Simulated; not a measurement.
# AlGeH5 (singlet): one geometry, many settings at distance Ge1–Al2 = 2.479 Å

What do other methods and options give for AlGeH5 (singlet) at this geometry, and how long do they take?

The runs use an electronic-structure code, Gaussian basis; the settings change from run to run.

19 further runs of the same task are left out: 2 for a mislabelled method, 11 that didn't finish, 6 set aside as unsound or not needed.

**1. What is computed**

The geometry derives from a PBE0/def2-TZVP stationary point (not a proven minimum). One bond is set to the value named and the two fragments are kept rigid. No spin-orbit coupling is included. The filled d shell of Ge may be among the frozen orbitals whatever the setting's name suggests; the logs give the count.

7 atoms, charge 0, spin multiplicity 1.

Atoms are counted from 1 here; the program's logs count them from 0.

Bond lengths: Ge1–Al2 2.479 Å, Ge1–H3 1.541 Å, Ge1–H4 1.543 Å, Ge1–H5 1.543 Å, Al2–H6 1.588 Å, Al2–H7 1.588 Å. Angles: Al2–Ge1–H3 113.9°, Al2–Ge1–H4 111.3°, Al2–Ge1–H5 111.3°, H3–Ge1–H4 106.9°, H3–Ge1–H5 106.9°, H4–Ge1–H5 106.0°, Ge1–Al2–H6 121.3°, Ge1–Al2–H7 119.4°, H6–Al2–H7 119.3°.

**2. HF/cc-pVDZ**

in.yaml

```yaml
crystal:
  periodic: [false, false, false]
  atoms:
    - {symbol: Ge, position_ang: [0.000000, 0.000899, 0.685381]}
    - {symbol: Al, position_ang: [0.000000, 0.001025, -1.793332]}
    - {symbol: H, position_ang: [0.000000, 1.409025, 1.310315]}
    - {symbol: H, position_ang: [1.232737, -0.738751, 1.246452]}
    - {symbol: H, position_ang: [-1.232737, -0.738751, 1.246452]}
    - {symbol: H, position_ang: [0.000000, 1.358175, -2.617361]}
    - {symbol: H, position_ang: [0.000000, -1.381914, -2.574090]}
basis:
  gaussian: {orbitals: cc-pVDZ}
magnetization: {spin_polarized: false}
hamiltonian: {xc: hf}
output: {forces: true, orbitals: {seedname: orbitals}}
```

Started as:

```
> dft run in.yaml --threads 1 --pin off --events-out ev --progress --plain --max-ram 2393MiB
```

The log of the run:

```text
Functional definition: HF
  name "HF"
  cite "Fock, Z. Phys. 61, 126 (1930) doi:10.1007/BF01340294"
  parent pbe
  exchange = exact_x
  correlation = 0
721 factors; integrals over basis functions are off by at most 9.8e-4 eV
mean field evaluation 1: about -63133.3776 eV, gradient 1.1e1 eV
mean field evaluation 2: about -63133.3805 eV, gradient 1.1e1 eV
mean field evaluation 4: about -63134.1818 eV, gradient 4.7e-1 eV
mean field evaluation 8: about -63134.1835 eV, gradient 1.4e-4 eV
mean field -63134.18345287 eV, -2320.1384480063 hartree, gradient 5.5e-6 eV, S^2 0.000000; 0 other end points of the search recorded, 0 dependent functions left out
the calculation of the forces begins
reference -63134.18345287 eV, -2320.1384480063 hartree; 25, 25 occupied and 45, 45 virtual orbitals, 721 factors
Total energy: -63134.18345287 eV, -2320.1384480063 hartree
Atom 0 at     0.000000     0.000899     0.685381 Å, force    -0.000000    -0.025524     0.423280 eV/Å
Atom 1 at     0.000000     0.001025    -1.793332 Å, force     0.000000     0.012595    -0.342067 eV/Å
Atom 2 at     0.000000     1.409025     1.310315 Å, force     0.000000     0.018358    -0.021034 eV/Å
Atom 3 at     1.232737    -0.738751     1.246452 Å, force     0.021107    -0.001195    -0.015453 eV/Å
Atom 4 at    -1.232737    -0.738751     1.246452 Å, force    -0.021107    -0.001195    -0.015453 eV/Å
Atom 5 at     0.000000     1.358175    -2.617361 Å, force     0.000000    -0.007065    -0.016259 eV/Å
Atom 6 at     0.000000    -1.381914    -2.574090 Å, force     0.000000     0.004026    -0.013014 eV/Å
Dipole moment:    -0.000000     0.012837    -0.120870 e Å
```

Run time: 0.66 s. Hardware: 1 thread of AMD EPYC 9R45, shared host.

**3. MP2 on UHF/cc-pVDZ**

in.yaml, as its differences from that of step 2:

```diff
@@ -12,4 +12,5 @@
   gaussian: {orbitals: cc-pVDZ}
-magnetization: {spin_polarized: false}
-hamiltonian: {xc: hf}
-output: {forces: true, orbitals: {seedname: orbitals}}
+magnetization: {spin_polarized: true, initial_magnetization: 0}
+correlation: {method: mp2, electrons: outside_noble_gas}
+scf: {lower_state_search: off}
+output: {forces: true}
```

Same command.

The log of the run, shortened:

```text
Functional definition: HF
  name "HF"
  cite "Fock, Z. Phys. 61, 126 (1930) doi:10.1007/BF01340294"
  parent pbe
[...]
721 factors; integrals over basis functions are off by at most 9.8e-4 eV
[...]
mean field -63134.18345287 eV, -2320.1384480063 hartree, gradient 9.2e-7 eV, S^2 0.000000; 0 other end points of the search recorded, 0 dependent functions left out
19 core orbitals not correlated: weight in the atoms' cores, before any rotation towards them, 0.999 or more for the frozen orbitals, at most 0.000 for the correlated occupied ones
reference -63134.18345287 eV, -2320.1384480063 hartree; 6, 6 occupied and 45, 45 virtual orbitals, 721 factors
second order -4.61202957 eV of doubles, -0.00000000 eV of singles
[...]
Total energy: -63138.79548244 eV, -2320.3079369669 hartree
Atom 0 at     0.000000     0.000899     0.685381 Å, force    -0.000000    -0.004311     0.252978 eV/Å
Atom 1 at     0.000000     0.001025    -1.793332 Å, force     0.000000     0.006540    -0.273545 eV/Å
Atom 2 at     0.000000     1.409025     1.310315 Å, force     0.000000     0.049511     0.008565 eV/Å
Atom 3 at     1.232737    -0.738751     1.246452 Å, force     0.046256    -0.024890     0.010641 eV/Å
Atom 4 at    -1.232737    -0.738751     1.246452 Å, force    -0.046256    -0.024890     0.010641 eV/Å
Atom 5 at     0.000000     1.358175    -2.617361 Å, force    -0.000000    -0.011916    -0.005626 eV/Å
Atom 6 at     0.000000    -1.381914    -2.574090 Å, force     0.000000     0.009956    -0.003655 eV/Å
Dipole moment:     0.000000     0.010275    -0.108240 e Å
Checks for a lower state left out: starts, cluster_reference, orbital_swaps, neighbouring_geometries, increment
```

It took 1.2 s on 1 thread of AMD EPYC 9R45, shared host.

From the report: ⟨S²⟩ of the determinant 0.000 (pure singlet: 0.00).

**4. CCSD(T) on RHF/cc-pVDZ**

in.yaml, as its differences from that of step 3:

```diff
@@ -12,5 +12,4 @@
   gaussian: {orbitals: cc-pVDZ}
-magnetization: {spin_polarized: true, initial_magnetization: 0}
-correlation: {method: mp2, electrons: outside_noble_gas}
+magnetization: {spin_polarized: false}
+correlation: {method: ccsd_t, electrons: outside_noble_gas}
 scf: {lower_state_search: off}
-output: {forces: true}
```

Same command.

The log of the run, shortened:

```text
Functional definition: HF
  name "HF"
  cite "Fock, Z. Phys. 61, 126 (1930) doi:10.1007/BF01340294"
  parent pbe
[...]
721 factors; integrals over basis functions are off by at most 9.8e-4 eV
[...]
mean field -63134.18345287 eV, -2320.1384480063 hartree, gradient 9.7e-7 eV, S^2 0.000000; 0 other end points of the search recorded, 0 dependent functions left out
19 core orbitals not correlated: weight in the atoms' cores, before any rotation towards them, 0.999 or more for the frozen orbitals, at most 0.000 for the correlated occupied ones
reference -63134.18345287 eV, -2320.1384480063 hartree; 6, 6 occupied and 45, 45 virtual orbitals, 721 factors
second order -4.61202957 eV of doubles, -0.00000000 eV of singles
cycle   1  -5.49743931 eV  change   -8.9e-1 eV  update   7.2e-2
[...]
cycle   9  -5.82822808 eV  change    1.0e-6 eV  update   6.3e-6
perturbative correction -0.11936091 eV, -0.0043864327 hartree
Total energy: -63140.13104186 eV, -2320.3570178705 hartree
Checks for a lower state left out: stability, starts, cluster_reference, orbital_swaps, neighbouring_geometries, increment
```

Wall time 0.6 s (1 thread of AMD EPYC 9R45, shared host).

From the report: correlation -5.9476 eV; T1 0.012; largest double amplitude 0.04.

**5. CISD/6-31G**

in.yaml, as its differences from that of step 4:

```diff
@@ -11,5 +11,3 @@
 basis:
-  gaussian: {orbitals: cc-pVDZ}
-magnetization: {spin_polarized: false}
-correlation: {method: ccsd_t, electrons: outside_noble_gas}
-scf: {lower_state_search: off}
+  gaussian: {orbitals: 6-31G}
+correlation: {active_space: {ras: {orbitals: [6, 0, 27], electrons: 12, max_holes: 2, max_particles: 2}, fixed_orbitals: true}}
```

Launched as before.

The log of the run:

```text
Functional definition: HF
  name "HF"
  cite "Fock, Z. Phys. 61, 126 (1930) doi:10.1007/BF01340294"
  parent pbe
  exchange = exact_x
  correlation = 0
548 factors; integrals over basis functions are off by at most 4.3e-4 eV
mean field evaluation 1: about -63123.7983 eV, gradient 9.8e0 eV
mean field evaluation 2: about -63123.8026 eV, gradient 9.8e0 eV
mean field evaluation 4: about -63124.3779 eV, gradient 1.2e0 eV
mean field evaluation 8: about -63124.3803 eV, gradient 1.7e-4 eV
mean field -63124.38025044 eV, -2319.7781869619 hartree, gradient 9.0e-7 eV, S^2 0.000000; 0 other end points of the search recorded, 0 dependent functions left out
reference -63124.38025044 eV, -2319.7781869619 hartree; 25, 25 occupied and 27, 27 virtual orbitals, 548 factors
state -63127.59166493 eV, -2319.8962042677 hartree
Total energy: -63127.59166493 eV, -2319.8962042677 hartree
```

It took 0.54 s on 1 thread of AMD EPYC 9R45, shared host.

From the report: 20,309 determinants.

**6. CCSD on RHF/def2-mTZVP**

in.yaml, as its differences from that of step 5:

```diff
@@ -11,3 +11,6 @@
 basis:
-  gaussian: {orbitals: 6-31G}
-correlation: {active_space: {ras: {orbitals: [6, 0, 27], electrons: 12, max_holes: 2, max_particles: 2}, fixed_orbitals: true}}
+  gaussian: {orbitals: def2-mTZVP, point_charges: [{charge: 0.50, position_ang: [3.741, 0.292, 0.468]}]}
+magnetization: {spin_polarized: false}
+correlation: {method: ccsd, electrons: valence}
+scf: {lower_state_search: full}
+output: {forces: true}
```

Same command.

The log of the run, shortened:

```text
Functional definition: HF
  name "HF"
  cite "Fock, Z. Phys. 61, 126 (1930) doi:10.1007/BF01340294"
  parent pbe
[...]
715 factors; integrals over basis functions are off by at most 7.1e-4 eV
[...]
mean field -63134.85487130 eV, -2320.1631221787 hartree, gradient 1.8e-6 eV, S^2 0.000000; 0 other end points of the search recorded, 0 dependent functions left out
14 core orbitals not correlated: weight in the atoms' cores, before any rotation towards them, 1.000 or more for the frozen orbitals, at most 0.000 for the correlated occupied ones
reference -63134.85487130 eV, -2320.1631221787 hartree; 11, 11 occupied and 48, 48 virtual orbitals, 715 factors
second order -6.98248704 eV of doubles, -0.00000000 eV of singles
cycle   1  -7.31454314 eV  change   -3.3e-1 eV  update   8.7e-2
[...]
cycle  10  -7.77954694 eV  change    1.9e-6 eV  update   2.8e-6
[...]
Total energy: -63142.63441824 eV, -2320.4490152555 hartree
Atom 0 at     0.000000     0.000899     0.685381 Å, force    -0.209060     0.080306    -0.207344 eV/Å
Atom 1 at     0.000000     0.001025    -1.793332 Å, force    -0.213072    -0.025790    -0.157348 eV/Å
Atom 2 at     0.000000     1.409025     1.310315 Å, force     0.069535     0.098833     0.073248 eV/Å
Atom 3 at     1.232737    -0.738751     1.246452 Å, force     0.279989    -0.084210     0.124180 eV/Å
Atom 4 at    -1.232737    -0.738751     1.246452 Å, force     0.004204    -0.060204     0.045223 eV/Å
Atom 5 at     0.000000     1.358175    -2.617361 Å, force     0.050289     0.088898     0.016760 eV/Å
Atom 6 at     0.000000    -1.381914    -2.574090 Å, force     0.045484    -0.075024     0.018319 eV/Å
Dipole moment:    -0.195764     0.004992    -0.181787 e Å
```

Run time: 1.9 s. Hardware: 1 thread of AMD EPYC 9R45, shared host.

From the report: correlation -7.7795 eV; T1 0.014; largest double amplitude 0.03.

**7. CASSCF(4,2)/6-31G**

in.yaml, as its differences from that of step 6:

```diff
@@ -11,6 +11,4 @@
 basis:
-  gaussian: {orbitals: def2-mTZVP, point_charges: [{charge: 0.50, position_ang: [3.741, 0.292, 0.468]}]}
-magnetization: {spin_polarized: false}
-correlation: {method: ccsd, electrons: valence}
-scf: {lower_state_search: full}
+  gaussian: {orbitals: 6-31G, point_charges: [{charge: 1.00, position_ang: [5.123, 0.199, 0.414]}]}
+correlation: {active_space: {window: {electrons: 4, orbitals: 2}}}
 output: {forces: true}
```

Launched as before.

The log of the run, shortened:

```text
Functional definition: HF
  name "HF"
  cite "Fock, Z. Phys. 61, 126 (1930) doi:10.1007/BF01340294"
  parent pbe
[...]
548 factors; integrals over basis functions are off by at most 4.3e-4 eV
[...]
mean field -63124.33330570 eV, -2319.7764617745 hartree, gradient 8.6e-7 eV, S^2 0.000000; 0 other end points of the search recorded, 0 dependent functions left out
reference -63124.33330570 eV, -2319.7764617745 hartree; 25, 25 occupied and 27, 27 virtual orbitals, 548 factors
state -63124.33330570 eV, -2319.7764617745 hartree
[...]
Total energy: -63124.33330570 eV, -2319.7764617745 hartree
Atom 0 at     0.000000     0.000899     0.685381 Å, force    -0.380940     0.026781     0.308841 eV/Å
Atom 1 at     0.000000     0.001025    -1.793332 Å, force    -0.335248    -0.007365    -0.282616 eV/Å
Atom 2 at     0.000000     1.409025     1.310315 Å, force     0.111288    -0.010530    -0.015311 eV/Å
Atom 3 at     1.232737    -0.738751     1.246452 Å, force     0.285720    -0.036970     0.073843 eV/Å
Atom 4 at    -1.232737    -0.738751     1.246452 Å, force     0.129061     0.032590    -0.062159 eV/Å
Atom 5 at     0.000000     1.358175    -2.617361 Å, force     0.095445     0.160073    -0.046661 eV/Å
Atom 6 at     0.000000    -1.381914    -2.574090 Å, force     0.095949    -0.151350    -0.041908 eV/Å
Dipole moment:    -0.190128     0.012633    -0.181025 e Å
```

Run time: 1.3 s. Hardware: 1 thread of AMD EPYC 9R45, shared host.

From the report: 1 determinant; active occupations 2.00, 2.00. With so small a space the active step adds no correlation: the energy is the mean field's.

**8. BCCD on UHF/cc-pVDZ**

in.yaml, as its differences from that of step 7:

```diff
@@ -11,4 +11,7 @@
 basis:
-  gaussian: {orbitals: 6-31G, point_charges: [{charge: 1.00, position_ang: [5.123, 0.199, 0.414]}]}
-correlation: {active_space: {window: {electrons: 4, orbitals: 2}}}
-output: {forces: true}
+  gaussian: {orbitals: cc-pVDZ}
+magnetization: {spin_polarized: true, initial_magnetization: 0}
+hamiltonian: {pseudopotentials: {relativity: scalar}}
+correlation: {method: bccd, electrons: outside_noble_gas, diis_vectors: 12}
+accuracy: high
+scf: {lower_state_search: light}
```

Launched as before.

The log of the run, shortened:

```text
Functional definition: HF
  name "HF"
  cite "Fock, Z. Phys. 61, 126 (1930) doi:10.1007/BF01340294"
  parent pbe
[...]
1587 factors; integrals over basis functions are off by at most 4.7e-9 eV
[...]
mean field -63610.64037608 eV, -2337.6479169802 hartree, gradient 7.5e-9 eV, S^2 0.000000; 0 other end points of the search recorded, 0 dependent functions left out
19 core orbitals not correlated: weight in the atoms' cores, before any rotation towards them, 0.999 or more for the frozen orbitals, at most 0.000 for the correlated occupied ones
reference -63610.64037608 eV, -2337.6479169802 hartree; 6, 6 occupied and 45, 45 virtual orbitals, 1587 factors
second order -4.62151478 eV of doubles, -0.00000000 eV of singles
cycle   1  -5.51590762 eV  change   -8.9e-1 eV  update   7.2e-2
[...]
cycle  20  -5.83270635 eV  change   3.6e-10 eV  update  6.7e-10
Total energy: -63616.47308242 eV, -2337.8622649848 hartree
Relativity: scalar
```

Run time: 3.7 s. Hardware: 1 thread of AMD EPYC 9R45, shared host; peak memory 0.43 GiB.

From the report: ⟨S²⟩ of the determinant 0.000 (pure singlet: 0.00); correlation -5.8327 eV; largest double amplitude 0.04.

**9. CCSD on RHF/cc-pVDZ**

in.yaml, as its differences from that of step 8:

```diff
@@ -12,6 +12,5 @@
   gaussian: {orbitals: cc-pVDZ}
-magnetization: {spin_polarized: true, initial_magnetization: 0}
-hamiltonian: {pseudopotentials: {relativity: scalar}}
-correlation: {method: bccd, electrons: outside_noble_gas, diis_vectors: 12}
+magnetization: {spin_polarized: false}
+correlation: {method: ccsd, electrons: outside_noble_gas}
 accuracy: high
-scf: {lower_state_search: light}
+output: {forces: true}
```

Launched as before.

The log of the run, shortened:

```text
Functional definition: HF
  name "HF"
  cite "Fock, Z. Phys. 61, 126 (1930) doi:10.1007/BF01340294"
  parent pbe
[...]
1583 factors; integrals over basis functions are off by at most 4.5e-9 eV
[...]
mean field -63134.18358600 eV, -2320.1384528990 hartree, gradient 1.2e-8 eV, S^2 0.000000; 0 other end points of the search recorded, 0 dependent functions left out
19 core orbitals not correlated: weight in the atoms' cores, before any rotation towards them, 0.999 or more for the frozen orbitals, at most 0.000 for the correlated occupied ones
reference -63134.18358600 eV, -2320.1384528990 hartree; 6, 6 occupied and 45, 45 virtual orbitals, 1583 factors
second order -4.61209868 eV of doubles, -0.00000000 eV of singles
cycle   1  -5.49744628 eV  change   -8.9e-1 eV  update   7.2e-2
[...]
cycle  20  -5.82822530 eV  change  -4.7e-10 eV  update  7.1e-10
[...]
Total energy: -63140.01181130 eV, -2320.3526362282 hartree
Atom 0 at     0.000000     0.000899     0.685381 Å, force    -0.000000     0.000532     0.169532 eV/Å
Atom 1 at     0.000000     0.001025    -1.793332 Å, force     0.000000     0.007163    -0.261253 eV/Å
Atom 2 at     0.000000     1.409025     1.310315 Å, force     0.000000     0.126437     0.047793 eV/Å
Atom 3 at     1.232737    -0.738751     1.246452 Å, force     0.114502    -0.066113     0.048736 eV/Å
Atom 4 at    -1.232737    -0.738751     1.246452 Å, force    -0.114502    -0.066113     0.048736 eV/Å
Atom 5 at     0.000000     1.358175    -2.617361 Å, force     0.000000     0.019280    -0.028013 eV/Å
Atom 6 at     0.000000    -1.381914    -2.574090 Å, force     0.000000    -0.021187    -0.025530 eV/Å
Dipole moment:    -0.000000     0.010093    -0.103436 e Å
```

It took 4.3 s on 1 thread of AMD EPYC 9R45, shared host.

From the report: correlation -5.8282 eV; T1 0.012; largest double amplitude 0.04.

**10. CCSDT/6-31G**

in.yaml, as its differences from that of step 9:

```diff
@@ -11,6 +11,6 @@
 basis:
-  gaussian: {orbitals: cc-pVDZ}
-magnetization: {spin_polarized: false}
-correlation: {method: ccsd, electrons: outside_noble_gas}
-accuracy: high
-output: {forces: true}
+  gaussian: {orbitals: 6-31G}
+magnetization: {spin_polarized: true, initial_magnetization: 0}
+hamiltonian: {xc: {name: B3LYP}}
+correlation: {method: ccsdt, electrons: outside_noble_gas}
+scf: {lower_state_search: light}
```

Same command.

The log of the run, shortened:

```text
Functional definition: B3LYP
  name "B3LYP"
  cite "Stephens, Devlin, Chabalowski & Frisch, J. Phys. Chem. 98, 11623 (1994) doi:10.1021/j100096a001"
  cite "Becke, Phys. Rev. A 38, 3098 (1988) doi:10.1103/PhysRevA.38.3098"
  cite "Lee, Yang & Parr, Phys. Rev. B 37, 785 (1988) doi:10.1103/PhysRevB.37.785"
  cite "Vosko, Wilk & Nusair, Can. J. Phys. 58, 1200 (1980) doi:10.1139/p80-159"
[...]
1003 factors; integrals over basis functions are off by at most 1.5e-7 eV
[...]
mean field -63187.36028563 eV, -2322.0926605659 hartree, gradient 9.4e-6 eV, S^2 0.000000; 0 other end points of the search recorded, 0 dependent functions left out
19 core orbitals not correlated: weight in the atoms' cores, before any rotation towards them, 0.997 or more for the frozen orbitals, at most 0.001 for the correlated occupied ones
reference -63123.97925295 eV, -2319.7634505760 hartree; 6, 6 occupied and 27, 27 virtual orbitals, 1003 factors
second order -2.66101540 eV of doubles, -0.21611124 eV of singles
cycle   1  -3.43215900 eV  change   -5.6e-1 eV  update   6.6e-2
[...]
cycle  12  -3.76687841 eV  change    2.5e-7 eV  update   6.4e-7
Total energy: -63127.74613136 eV, -2319.9018808043 hartree
```

Wall time 3.4 s (1 thread of AMD EPYC 9R45, shared host).

From the report: ⟨S²⟩ of the determinant 0.000 (pure singlet: 0.00); correlation -3.7669 eV; T1 0.015; largest double amplitude 0.04. The orbitals are Kohn-Sham ones, so correlation energy and T1 don't compare with those on Hartree-Fock orbitals.

**11. All runs side by side**

Where basis and cores are those of an earlier RCCSDT(Q)/cc-pVDZ run (-63140.1625 eV), and the state is the same kind, the miss against it is given.

| level | correlated | functions | energy (eV) | from RCCSDT(Q) (meV) | time |
| --- | --- | --- | --- | --- | --- |
| HF/cc-pVDZ |  | 70 | -63134.1835 | 5979.0 | 0.66 s |
| MP2 on UHF/cc-pVDZ | outside noble gas | 70 | -63138.7955 | 1367.0 | 1.2 s |
| CCSD(T) on RHF/cc-pVDZ | outside noble gas | 70 | -63140.1310 | 31.4 | 0.6 s |
| CISD/6-31G | outside noble gas | 52 | -63127.5917 |  | 0.54 s |
| CCSD on RHF/def2-mTZVP (beside a point charge) | valence | 73 | -63142.6344 |  | 1.9 s |
| CASSCF(4,2)/6-31G (beside a point charge) |  | 52 | -63124.3333 |  | 1.3 s |
| BCCD on UHF/cc-pVDZ (relativity set) | outside noble gas | 70 | -63616.4731 |  | 3.7 s |
| CCSD on RHF/cc-pVDZ | outside noble gas | 70 | -63140.0118 | 150.7 | 4.3 s |
| CCSDT/6-31G (on B3LYP orbitals) | outside noble gas | 52 | -63127.7461 |  | 3.4 s |

**12. What came out**

| quantity | value |
| --- | --- |
| runs | 9 |
| quickest | CISD/6-31G, 0.54 s |
| slowest | CCSD on RHF/cc-pVDZ, 4.3 s |

What this shows: Total energies in different bases, with other cores or another treatment of relativity can't be set against each other. CCSD on RHF/cc-pVDZ took 8 times as long as CISD/6-31G; the jobs differ in more than the method. Among the correlated runs with a miss given, it spans +31 to +1367 meV. Hartree-Fock, CASSCF and CASCI lack dynamic correlation by design.
